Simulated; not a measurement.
# TlPt (P6/mmm): projected density of states from a Python script

A script is to give a projected density of states; the system is TlPt (P6/mmm).

Program: an electronic-structure code, driven from Python. Level of theory: DFT PBE, plane waves, PAW. These are calculated values, not measurements.

**1. Starting point**

The structure is hexagonal, space group P6/mmm (No. 191). Conventional cell: a = 6.758 Å, b = 6.758 Å, c = 3.852 Å, α = 90.00°, β = 90.00°, γ = 120.00°. Around Tl (site symmetry mmm) lie 4 Pt at 2.74 Å. Pt (site symmetry 6/mmm) has 6 Tl at 3.38 Å and 2 Pt at 3.85 Å as nearest neighbours. Around Pt (site symmetry -6m2) lie 6 Tl at 2.74 Å.

No structure file is read: the coordinates are typed or built in the script.

**2. Script**

File pdos.py:

```python
"""Projected density of states of TlPt."""

import sys

import dft
import numpy as np

structure = (
    dft.Lattice.of((6.758, 0.0, 0.0), (-3.379, 5.8526, 0.0), (0.0, 0.0, 3.851708))
    .atom("Tl", (0.0, 0.5, 0.0))
    .atom("Tl", (0.5, 0.0, 0.0))
    .atom("Tl", (0.5, 0.5, 0.0))
    .atom("Pt", (0.0, 0.0, 0.0))
    .atom("Pt", (2 / 3, 1 / 3, 0.5))
    .atom("Pt", (1 / 3, 2 / 3, 0.5))
)

setup = (
    structure.calculation()
    .basis(420)
    .occupations("fermi_dirac", width=0.05)
    .functional(dft.Functional.PBE)
    .kpoints(spacing=0.22)
    .scf(extra_bands=18)
    .density_of_states(projected=True, energy_step=0.05)
)
try:
    result = setup.run(threads=1, pin="off")
except dft.NonConvergedError as error:
    sys.exit(f"no convergence: {error}")
except dft.RefusalError as error:
    sys.exit(f"input refused: {error}")
summary = result.report

dos = result.density_of_states()
energy = np.asarray(dos.energies_ev) - dos.fermi_ev
curves = {}
for site in result.projected_density_of_states().sites:
    for shell in site.shells:
        weight = sum(np.sum(curve.g_bin_mean_per_ev, axis=0) for curve in shell.curves)
        name = f"{site.species} {shell.label}"
        curves[name] = curves.get(name, 0) + weight

print("E-EF   " + " ".join(f"{name:>8s}" for name in curves))
for e in np.arange(-6, 6 + 0.1, 0.5):
    print(f"{e:5.1f}  " + " ".join(f"{np.interp(e, energy, g):8.3f}" for g in curves.values()))
```

**3. The input behind the calls**

The package turns the script's settings into the engine's input:

```yaml
crystal:
  lattice:
    - [6.758, 0.0, 0.0]
    - [-3.379, 5.8526, 0.0]
    - [0.0, 0.0, 3.851708]
  atoms:
    - { symbol: Tl, position: [0.0, 0.5, 0.0] }
    - { symbol: Tl, position: [0.5, 0.0, 0.0] }
    - { symbol: Tl, position: [0.5, 0.5, 0.0] }
    - { symbol: Pt, position: [0.0, 0.0, 0.0] }
    - { symbol: Pt, position: [0.6666666666666666, 0.3333333333333333, 0.5] }
    - { symbol: Pt, position: [0.3333333333333333, 0.6666666666666666, 0.5] }
basis:
  ecutwfc: 420.0
kpoints:
  mp_grid:
    kspacing: 0.22
hamiltonian:
  xc: pbe
scf:
  n_extra_bands: 18
  occupations:
    method: fermi_dirac
    width: 0.05
output:
  dos:
    de: 0.05
    projected: true
```

**4. The run**

Launch:

```sh
> python pdos.py
```

Standard output:

```text
E-EF      Tl 6S    Tl 6P    Tl 5D    Pt 5S    Pt 6S    Pt 5P    Pt 5D
 -6.0     3.827    0.684    0.149    0.004    0.056    0.018    1.888
 -5.5     0.000    0.004    0.000    0.000    0.001    0.000    0.002
 -5.0     0.009    0.031    0.001    0.001    0.009    0.000    0.029
 -4.5     0.057    0.186    0.006    0.004    0.073    0.001    0.152
 -4.0     0.228    1.500    0.037    0.022    0.564    0.006    2.057
 -3.5     0.065    0.988    0.040    0.007    0.218    0.007    2.633
 -3.0     0.120    2.630    0.286    0.004    0.203    0.027   15.807
 -2.5     0.011    0.467    0.032    0.002    0.137    0.004    1.937
 -2.0     0.127    0.569    0.135    0.003    0.229    0.005   10.174
 -1.5     0.087    0.525    0.034    0.004    0.323    0.004    2.390
 -1.0     0.127    0.810    0.049    0.002    0.268    0.007    9.964
 -0.5     0.254    0.355    0.029    0.001    0.581    0.004    3.893
  0.0     0.341    0.743    0.031    0.001    0.541    0.008    1.313
  0.5     0.338    0.781    0.018    0.001    0.449    0.008    0.866
  1.0     0.560    0.987    0.031    0.001    0.382    0.009    0.693
  1.5     0.494    1.259    0.028    0.002    0.361    0.010    0.506
  2.0     0.448    1.780    0.023    0.002    0.263    0.012    0.517
  2.5     0.186    1.168    0.013    0.003    0.192    0.007    0.205
  3.0     0.234    1.174    0.014    0.005    0.287    0.007    0.195
  3.5     0.160    0.868    0.010    0.007    0.265    0.004    0.123
  4.0     0.161    1.132    0.012    0.007    0.270    0.005    0.142
  4.5     0.171    1.427    0.014    0.010    0.367    0.005    0.168
  5.0     0.114    1.190    0.009    0.011    0.356    0.003    0.097
  5.5     0.189    1.719    0.010    0.014    0.424    0.004    0.157
  6.0     0.112    1.759    0.007    0.008    0.220    0.002    0.137
```

Run time: 12 s. Hardware: 1 thread of Arm Neoverse V2, shared host; peak memory 0.54 GiB.

**5. Size and end state of the run**

The report of the run holds:

```
             item         value
SCF cycles in all             7
  k-points solved            25
      plane waves          2989
            bands            65
valence electrons            93
 free energy (eV)  -71898.28377
 Fermi level (eV)        11.540
```

**6. Results**

| quantity | value |
| --- | --- |
| free energy | -71898.2838 eV (-11983.0473 eV/atom) |
| gap on the mesh | none |

Filled and empty levels meet on the mesh: no gap at this level. Reading the output:
- The mesh is modest for a metal, so energies can be off by several to tens of meV an atom and pressures by half a GPa or more; differences at equal mesh fare better.
- Spin-orbit coupling, which matters for elements this heavy, is left out.
- This cell is a computed structure, which may not be the phase found in nature.
- Curves are summed over the cell's atoms. Only shells that the potentials hold have channels, so projections don't add up to the total, least of all where a shell is missing (p of most metals); heights and places of peaks move with the mesh.
- The density of states is complete only as far up as bands were computed.
